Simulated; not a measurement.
# YCo4B: magnetic order and moments, part 2 of 4

The task, for YCo4B: make a base run at the listed cell, then find which magnetic order is lowest.

DFT PBE, scalar-relativistic, plane waves, PAW.

**5. Start: ferromagnetic**

The input, input.yaml:

```yaml
crystal:
  lattice:
    - [4.9923474061, 0.0, 0.0]
    - [-2.496173703, 4.3234996782, 0.0]
    - [0.0, 0.0, 3.504561]
  atoms:
    - { symbol: "Y", position: [0.6666666667, 0.3333333333, 0.0] }
    - { symbol: Co, position: [0.6845946667, 0.8422973333, 0.5], spin: 3.0 }
    - { symbol: Co, position: [0.1577026667, 0.8422973333, 0.5], spin: 3.0 }
    - { symbol: Co, position: [0.1577026667, 0.3154053333, 0.5], spin: 3.0 }
    - { symbol: Co, position: [0.3333333333, 0.6666666667, 0.0], spin: 3.0 }
    - { symbol: B, position: [0.0, 0.0, 0.0] }
basis:
  ecutwfc: 420
kpoints:
  mp_grid: { grid: [12, 12, 10] }
hamiltonian:
  xc: pbe
scf:
  occupations: { method: gaussian, width: 0.1 }
  lower_state_search: "off"
output:
  forces: true
  stress: true
  eigenvalues: true
  populations: true
magnetization:
  spin_polarized: true
```

Run with:

```console
$ dft run input.yaml --threads 1 --pin off --max-ram 2560MiB --backend cpu --events-out ev --progress --plain --runs-dir out
```

Output:

```text
Warning: RAYON_NUM_THREADS=1 ignored (pool sized by the plan → 1); use --threads N
Engine: dft, aarch64-unknown-linux-gnu
Pseudopotentials: kind: paw
Pseudopotential: Y, paw, valence charge 11, recommended cutoff 420 eV (normal), Y.paw
Pseudopotential: Co, paw, valence charge 17, recommended cutoff 420 eV (normal), Co.paw
Pseudopotential: B, paw, valence charge 3, recommended cutoff 420 eV (normal), B.paw
Functional definition: PBE
  parameter kappa = 0.804
  parameter beta = 0.06672455060314922
  exchange = pbe_x(kappa = kappa, mu = beta*pi^2/3)
  correlation = pbe_c(beta = beta)
Crystal: 6 atoms, lattice volume = 75.644 Å³
Basis set: ecut = 420 eV, 1481 PW (Γ), exchange–correlation on 72×72×48 points (8 copies of the dense FFT grid, shifted against one another)
Bands: 57, of which v1, the nominal top of the filled ones, is band 41 counted from 1 (40 counted from 0)
Symmetry: 12 space group operations
Space group: P-6m2 (ITA 187), of the structure as read, at distance tolerance 4.2e-5 Å
Magnetic group: BNS 187.209 (UNI 1439), of the structure as read, at distance tolerance 4.2e-5 Å
k-points: 114 of 1440 (time reversal used)
Non-local potential: Y, projectors of the file, l = 0: 3, l = 1: 2, l = 2: 2, l = 3: 1
Non-local potential: Co, projectors of the file, l = 0: 3, l = 1: 2, l = 2: 3, l = 3: 1
Non-local potential: B, projectors of the file, l = 0: 2, l = 1: 2, l = 2: 1
PAW form: soft (Blöchl's): semilocal exchange-correlation on the pseudo side does not see the compensation charge
PAW one-centre angular grid: Y, 590 points (default); XC on 64 Gauss nodes
PAW one-centre angular grid: Co, 590 points (default); XC on 64 Gauss nodes
PAW one-centre angular grid: B, 110 points (default); XC on 64 Gauss nodes
Initial density: superposition of atomic densities (chi_scale 0.1, normalization cell, long waves kept (reshape's long-wave potential 0.00 eV rms))
Starting moments: Σ|m| = 12 μB on 4 of 6 sites
Initial wavefunctions: pseudopotential atomic-orbital guess
Functional: x = pbe(κ = 0.804, μ = 0.2195149727645171), c = pbe(β = 0.06672455060314922)
SCF iter   1: F=—  HF=-24509.447064 eV  |F-HF|=—  |Δ(HF+E_count)|=         —  Δρ=1.47e-1 (↑1.47e-1 ↓4.22e-2)  dr2=8.12e0  dr2_m=5.24e0  M=7.178 μB ∫|m|=8.259 μB  β_m=0.30  ethr=3.10e-3  ⟨swp⟩=5.9  Hψ=41910  notcnv=0  defer=75
preconditioner: auto → Kerker (q_TF=auto, 2.765 Å⁻¹)  [metal: Δε(μ)=0.006 eV  Ē_g=10.166 eV  σ=0.100 eV  W_gap=0.03  n_scr=26 (ndim 8)  ℏωp=29.6 eV  f_vac=0.000  D(μ)=5.65/eV (n_scr^D=58)]
spin=Collinear: Kerker preconditioning applied to the charge; magnetization (m = ρ↑ − ρ↓) channel mixes plain (no charge-response kernel on spin).
SCF iter   2: F=—  HF=-24508.615326 eV  |F-HF|=—  |Δ(HF+E_count)|=   8.32e-1  Δρ=1.18e-1 (↑1.00e-1 ↓1.18e-1)  dr2=1.32e0  dr2_m=7.99e0  M=6.344 μB ∫|m|=7.653 μB  β_m=0.30  ethr=3.10e-3  ⟨swp⟩=2.1  Hψ=21219  notcnv=0  defer=1622
SCF iter   3: F=—  HF=-24509.204312 eV  |F-HF|=—  |Δ(HF+E_count)|=   5.89e-1  Δρ=9.42e-2 (↑8.65e-2 ↓9.42e-2)  dr2=2.13e0  dr2_m=5.12e0  M=5.933 μB ∫|m|=7.360 μB  β_m=0.30  ethr=1.61e-3  ⟨swp⟩=2.2  Hψ=16490  notcnv=0  defer=1652
Mixer restart at iter 3: flushing history
spin-set hold released at iteration 3 (the charge has settled, or the pull on large starting moments outlasts its swing): the magnetisation degrees of freedom join the quasi-Newton model from the next iteration; the mixer history was flushed
SCF iter   4: F=—  HF=-24509.775108 eV  |F-HF|=—  |Δ(HF+E_count)|=   5.71e-1  Δρ=1.19e-1 (↑6.69e-2 ↓1.19e-1)  dr2=7.94e0  dr2_m=4.32e0  M=5.730 μB ∫|m|=7.034 μB  β_m=0.40  ethr=1.61e-3  ⟨swp⟩=2.2  Hψ=17945  notcnv=0  defer=1678
SCF iter   5: F=—  HF=-24510.958201 eV  |F-HF|=—  |Δ(HF+E_count)|=    1.18e0  Δρ=1.67e-1 (↑7.83e-2 ↓1.67e-1)  dr2=2.54e1  dr2_m=4.50e0  M=5.246 μB ∫|m|=6.728 μB  β_m=0.05  ethr=1.61e-3  ⟨swp⟩=2.7  Hψ=25497  notcnv=0  defer=1683  recentre
SCF iter   6: F=—  HF=-24509.651278 eV  |F-HF|=—  |Δ(HF+E_count)|=    1.31e0  Δρ=6.03e-2 (↑5.81e-2 ↓6.03e-2)  dr2=2.78e-1  dr2_m=2.39e0  M=5.530 μB ∫|m|=6.884 μB  β_m=0.16  ethr=1.61e-3  ⟨swp⟩=2.2  Hψ=19473  notcnv=0  defer=1734
SCF iter   7: F=—  HF=-24510.112114 eV  |F-HF|=—  |Δ(HF+E_count)|=   4.61e-1  Δρ=6.05e-2 (↑2.35e-2 ↓6.05e-2)  dr2=2.29e0  dr2_m=8.41e-1  M=4.761 μB ∫|m|=6.009 μB  β_m=0.28  ethr=3.39e-4  ⟨swp⟩=2.0  Hψ=23875  notcnv=0  defer=1739
SCF iter   8: F=—  HF=-24510.101679 eV  |F-HF|=—  |Δ(HF+E_count)|=   1.04e-2  Δρ=2.07e-2 (↑7.35e-3 ↓2.07e-2)  dr2=4.64e-1  dr2_m=4.33e-2  M=4.100 μB ∫|m|=5.217 μB  β_m=0.26  ethr=3.39e-4  ⟨swp⟩=2.1  Hψ=18939  notcnv=0  defer=1737
SCF iter   9: F=—  HF=-24510.096649 eV  |F-HF|=—  |Δ(HF+E_count)|=   5.03e-3  Δρ=6.47e-3 (↑3.63e-3 ↓6.47e-3)  dr2=4.68e-2  dr2_m=6.07e-3  M=4.171 μB ∫|m|=5.262 μB  β_m=0.60  ethr=3.39e-4  ⟨swp⟩=2.0  Hψ=14075  notcnv=0  defer=1726
SCF iter  10: F=—  HF=-24510.108994 eV  |F-HF|=—  |Δ(HF+E_count)|=   1.23e-2  Δρ=3.57e-3 (↑3.57e-3 ↓3.53e-3)  dr2=2.19e-2  dr2_m=6.65e-4  M=4.259 μB ∫|m|=5.293 μB  β_m=0.80  ethr=5.71e-5  ⟨swp⟩=2.6  Hψ=16262  notcnv=0  defer=1726
SCF iter  11: F=—  HF=-24510.108725 eV  |F-HF|=—  |Δ(HF+E_count)|=   2.70e-4  Δρ=1.83e-3 (↑6.84e-4 ↓1.83e-3)  dr2=7.47e-4  dr2_m=7.50e-4  M=4.243 μB ∫|m|=5.255 μB  β_m=0.72  ethr=2.68e-5  ⟨swp⟩=2.2  Hψ=18252  notcnv=0  defer=1722
SCF iter  12: F=—  HF=-24510.108714 eV  |F-HF|=—  |Δ(HF+E_count)|=   1.04e-5  Δρ=9.25e-4 (↑6.48e-4 ↓9.25e-4)  dr2=1.50e-3  dr2_m=7.66e-5  M=4.228 μB ∫|m|=5.226 μB  β_m=0.86  ethr=9.11e-7  ⟨swp⟩=2.1  Hψ=17921  notcnv=0  defer=1720
SCF iter  13: F=—  HF=-24510.108783 eV  |F-HF|=—  |Δ(HF+E_count)|=   6.89e-5  Δρ=1.37e-3 (↑1.02e-4 ↓1.37e-3)  dr2=1.26e-3  dr2_m=3.06e-4  M=4.223 μB ∫|m|=5.212 μB  β_m=0.93  ethr=9.11e-7  ⟨swp⟩=1.4  Hψ=11925  notcnv=0  defer=1720
SCF iter  14: F=—  HF=-24510.108980 eV  |F-HF|=—  |Δ(HF+E_count)|=   1.97e-4  Δρ=2.64e-3 (↑5.44e-4 ↓2.64e-3)  dr2=6.32e-3  dr2_m=7.73e-4  M=4.222 μB ∫|m|=5.209 μB  β_m=0.77  ethr=9.11e-7  ⟨swp⟩=1.1  Hψ=11342  notcnv=0  defer=1720  recentre
SCF iter  15: F=—  HF=-24510.108833 eV  |F-HF|=—  |Δ(HF+E_count)|=   1.47e-4  Δρ=9.16e-4 (↑4.50e-4 ↓9.16e-4)  dr2=1.10e-3  dr2_m=4.39e-5  M=4.214 μB ∫|m|=5.201 μB  β_m=0.59  ethr=9.11e-7  ⟨swp⟩=2.0  Hψ=17877  notcnv=0  defer=1720
SCF iter  16: F=—  HF=-24510.108789 eV  |F-HF|=—  |Δ(HF+E_count)|=   4.40e-5  Δρ=6.32e-4 (↑2.63e-4 ↓6.32e-4)  dr2=4.87e-4  dr2_m=2.66e-5  M=4.215 μB ∫|m|=5.201 μB  β_m=0.79  ethr=9.11e-7  ⟨swp⟩=1.0  Hψ=11378  notcnv=0  defer=1719
SCF iter  17: F=—  HF=-24510.108769 eV  |F-HF|=—  |Δ(HF+E_count)|=   2.04e-5  Δρ=1.59e-4 (↑7.22e-5 ↓1.59e-4)  dr2=3.20e-5  dr2_m=1.54e-6  M=4.216 μB ∫|m|=5.201 μB  β_m=0.68  ethr=5.94e-7  ⟨swp⟩=1.0  Hψ=11274  notcnv=0  defer=1719
SCF iter  18: F=—  HF=-24510.108759 eV  |F-HF|=—  |Δ(HF+E_count)|=   9.71e-6  Δρ=1.03e-5 (↑9.87e-6 ↓1.03e-5)  dr2=2.34e-7  dr2_m=1.54e-9  M=4.217 μB ∫|m|=5.201 μB  β_m=0.75  ethr=3.90e-8  ⟨swp⟩=1.0  Hψ=11582  notcnv=0  defer=1719
iter 19 met the thresholds in force, and the SCF goes on: an eigenvalue changes by 0.60 meV, over its tolerance of 0.50 meV (output.eigenvalues, Limitations)
SCF iter  19: F=-24510.108759 eV  HF=-24510.108759 eV  |F-HF|=7.86e-9  |Δ(HF+E_count)|=  4.87e-10  Δρ=2.92e-6 (↑9.51e-7 ↓2.92e-6)  dr2=9.82e-9  dr2_m=1.18e-9  M=4.217 μB ∫|m|=5.201 μB  β_m=0.87  ethr=1.22e-10  ⟨swp⟩=9.3  Hψ=50011  notcnv=0
iter 20 met the thresholds in force, and the SCF goes on: an eigenvalue changes by 0.67 meV, over its tolerance of 0.50 meV (output.eigenvalues, Limitations)
SCF iter  20: F=-24510.108759 eV  HF=-24510.108759 eV  |F-HF|=1.35e-8  |Δ(HF+E_count)|=  1.31e-10  Δρ=3.87e-6 (↑1.10e-6 ↓3.87e-6)  dr2=1.50e-8  dr2_m=1.39e-9  M=4.217 μB ∫|m|=5.201 μB  β_m=1.00  ethr=1.20e-11  ⟨swp⟩=1.3  Hψ=25419  notcnv=0
Mixer restart at iter 20: flushing history
SCF iter  21: F=-24510.108749 eV  HF=-24510.108759 eV  |F-HF|=1.01e-5  |Δ(HF+E_count)|=   3.55e-7  Δρ=1.04e-4 (↑2.49e-5 ↓1.04e-4)  dr2=1.12e-5  dr2_m=1.11e-6  M=4.217 μB ∫|m|=5.201 μB  β_m=1.00  ethr=1.20e-11  ⟨swp⟩=3.0  Hψ=22932  notcnv=0  κ⁻¹=1.0e0(r=1)
SCF iter  22: F=-24510.108759 eV  HF=-24510.108759 eV  |F-HF|=1.36e-9  |Δ(HF+E_count)|=   3.55e-7  Δρ=8.61e-7 (↑5.99e-7 ↓8.61e-7)  dr2=1.42e-9  dr2_m=1.43e-11  M=4.217 μB ∫|m|=5.201 μB  ethr=1.20e-11  ⟨swp⟩=1.7  Hψ=37987  notcnv=0
SCF 1 converged in 22 iterations: F = -24510.108759 eV  dr2 = 1.42e-9
SCF converged after 22 iterations
an eigenvalue changed by more than its tolerance at an iteration that met the thresholds in force, so the SCF went on 2 times, its first undamped step at iteration 20: the last check found none over its tolerance
Magnetization: 4.2170 μB (43.1085 up, 38.8915 down)
Absolute magnetization: 5.2022 μB (∫|ρ↑−ρ↓|, with the PAW one-centre terms)
Spin contamination: 0.1673 ħ² per cell (⟨S²⟩ above its minimum at these occupations)
Per-site moments (μB) at R_I (Å): [(-0.13359254005378926, 1.1889624115049928), (1.0377559060998032, 0.9159024933992557), (1.0377559060998034, 0.9159024933992557), (1.0377559060998034, 0.9159024933992557), (1.534101669287479, 0.9565083064189245), (-0.03055662084186761, 0.9159024933992557)]
Free energy (F): -24510.108759 eV
Harris-Foulkes:  -24510.108759 eV  (|F-HF|=1.36e-9)
Internal energy: -24510.073623 eV  (E = F + TS)
E sigma→0 (E₀):  -24510.091191 eV
Entropy (-TS):   -0.035137 eV (-5.856 meV/atom)
Fermi energy:    15.754691 eV
--- Per-component energies (eV) ---
  E_band       = -1189.763249
  E_kinetic    = 2173.205232
  E_local      = -14702.697440  (includes V_loc(G=0)·N_el)
  E_nonlocal   = 1875.856417
  E_hartree    = 6268.809465
  E_xc         = -843.378317
  E_vxc        = -1060.584580  (∫ρ·V_xc dr)
  E_paw        = -8965.263319  (= ΣΔE_a)
  E_vpaw       = -2013.157232  (= ΣTr[D̂ρ^β])
  E_aug_tail   = 0.000286  (compensation charges beyond the density's cutoff)
  E_ewald      = -10316.605945
  E_smearing   = -0.035137  (= −TS)
  E_closure    = 0.000000  (closes the sum)
  Σ components = -24510.108759   (vs F -24510.108759, Δ=0.00e0)
--- Forces (eV/Å), atoms counted from 1 ---
  atom   1  Y     -0.00000000     0.00000000     0.00000000
  atom   2  Co    -0.01079183    -0.00623067     0.00000000
  atom   3  Co     0.01079183    -0.00623067    -0.00000000
  atom   4  Co     0.00000000     0.01246133    -0.00000000
  atom   5  Co     0.00000000     0.00000000    -0.00000000
  atom   6  B     -0.00000000    -0.00000000     0.00000000
  max |Σ_I F_I| component: 1.45e-17 eV/Å
--- Stress (GPa, compression-positive) ---
       -0.675606      -0.000000       0.000000
       -0.000000      -0.675606      -0.000000
        0.000000      -0.000000      -1.679361
  P = ⅓ Tr σ = -1.0102 GPa (-10.102 kbar)
--- Band table (eV; the first three rows and the last of 228) ---
  k-point 0 ↑: bands = ["-80.3201", "-79.7818", "-79.7513", "-79.7513", "-43.7530", "-43.5423", "-43.5423", "-43.3721", "-43.1457", "-43.1457", "-43.0161", "-43.0161", "-43.0113", "-42.8721", "-42.8721", "-42.7943", "-26.0060", "-6.0813", "-6.0813", "-5.8935", "6.2502", "10.5671", "11.0400", "11.0400", "11.5406", "11.7487", "12.1145", "12.1145", "12.3247", "12.3247", "13.0212", "13.8763", "13.8763", "14.0294", "14.0294", "14.5323", "14.5843", "14.5843", "14.5950", "15.2888", "15.2888", "15.6485", "16.5875", "16.5875", "16.9821", "17.3427", "17.3427", "17.4960", "20.6463", "20.6463", "22.6822", "22.6822", "23.9054", "24.5536", "25.0866", "25.0866", "25.2859"]
  k-point 1 ↑: bands = ["-80.3198", "-79.7821", "-79.7513", "-79.7513", "-43.7563", "-43.5430", "-43.5430", "-43.3661", "-43.1476", "-43.1476", "-43.0145", "-43.0137", "-43.0137", "-42.8721", "-42.8721", "-42.7943", "-26.0031", "-6.0774", "-6.0774", "-5.9334", "6.3673", "10.4659", "11.0933", "11.0933", "11.5268", "11.9351", "12.1800", "12.1800", "12.3519", "12.3519", "13.0855", "13.7465", "13.7465", "14.1261", "14.1261", "14.5241", "14.5826", "14.6013", "14.6013", "15.1231", "15.1231", "15.6489", "16.3396", "16.5935", "16.5935", "17.2356", "17.2356", "17.9644", "20.6079", "20.6079", "22.8577", "22.8577", "23.5732", "24.8766", "24.9620", "24.9620", "25.1315"]
  k-point 2 ↑: bands = ["-80.3191", "-79.7827", "-79.7512", "-79.7512", "-43.7645", "-43.5448", "-43.5448", "-43.3506", "-43.1523", "-43.1523", "-43.0232", "-43.0078", "-43.0078", "-42.8721", "-42.8721", "-42.7943", "-25.9955", "-6.0672", "-6.0672", "-6.0362", "6.7054", "10.2321", "11.2380", "11.2380", "11.6044", "12.2524", "12.2911", "12.2911", "12.5084", "12.5084", "13.1999", "13.5710", "13.5710", "14.1578", "14.1578", "14.5053", "14.5501", "14.6592", "14.6592", "14.8386", "14.8386", "15.4049", "15.6497", "16.4850", "16.4850", "16.8964", "16.8964", "18.7195", "20.7205", "20.7205", "22.4449", "23.1443", "23.1443", "24.2445", "24.2445", "24.9587", "26.0567"]
  k-point 113 ↓: bands = ["-78.5195", "-78.4988", "-78.4920", "-78.4714", "-42.0376", "-41.9876", "-41.9460", "-41.9289", "-41.8528", "-41.8195", "-41.7242", "-41.7031", "-41.6795", "-41.6719", "-41.6533", "-41.6391", "-26.0626", "-6.4045", "-6.1610", "-6.1592", "8.5903", "10.3312", "11.9775", "12.0861", "12.2147", "13.0314", "13.0386", "13.1248", "13.7805", "13.9993", "14.0204", "14.1774", "14.3279", "14.5359", "14.5564", "14.8278", "14.8417", "14.9293", "15.1060", "15.2800", "15.8901", "16.3609", "16.4598", "16.5720", "16.8194", "17.8349", "19.0814", "19.5445", "19.9636", "20.1128", "22.0606", "23.8712", "23.9034", "24.3269", "25.4253", "25.5536", "25.6269"]
--- Löwdin populations: 6 sites ---
  site symbol       q [e]    m [muB]
     0      Y     10.9284    -0.2951
     1     Co     16.6000     1.0498
     2     Co     16.6000     1.0498
     3     Co     16.6000     1.0498
     4     Co     16.6249     1.5526
     5      B      3.9369    -0.0711
  spilling = 0.008657 (of n_electrons = 82.000000)
```

Run time: 3.1 min. Hardware: 1 thread of Arm Neoverse V2, shared host; peak memory 0.85 GiB.

Read-out: -4085.0152 eV/atom at zero smearing, pressure -1.01 GPa, largest force 0.012 eV/Å and no gap on the mesh. Site moments in spheres: Y -0.13, Co +1.04 (×3), Co +1.53 μB; cell moment 4.22 μB.

[end of part 2 of 4]
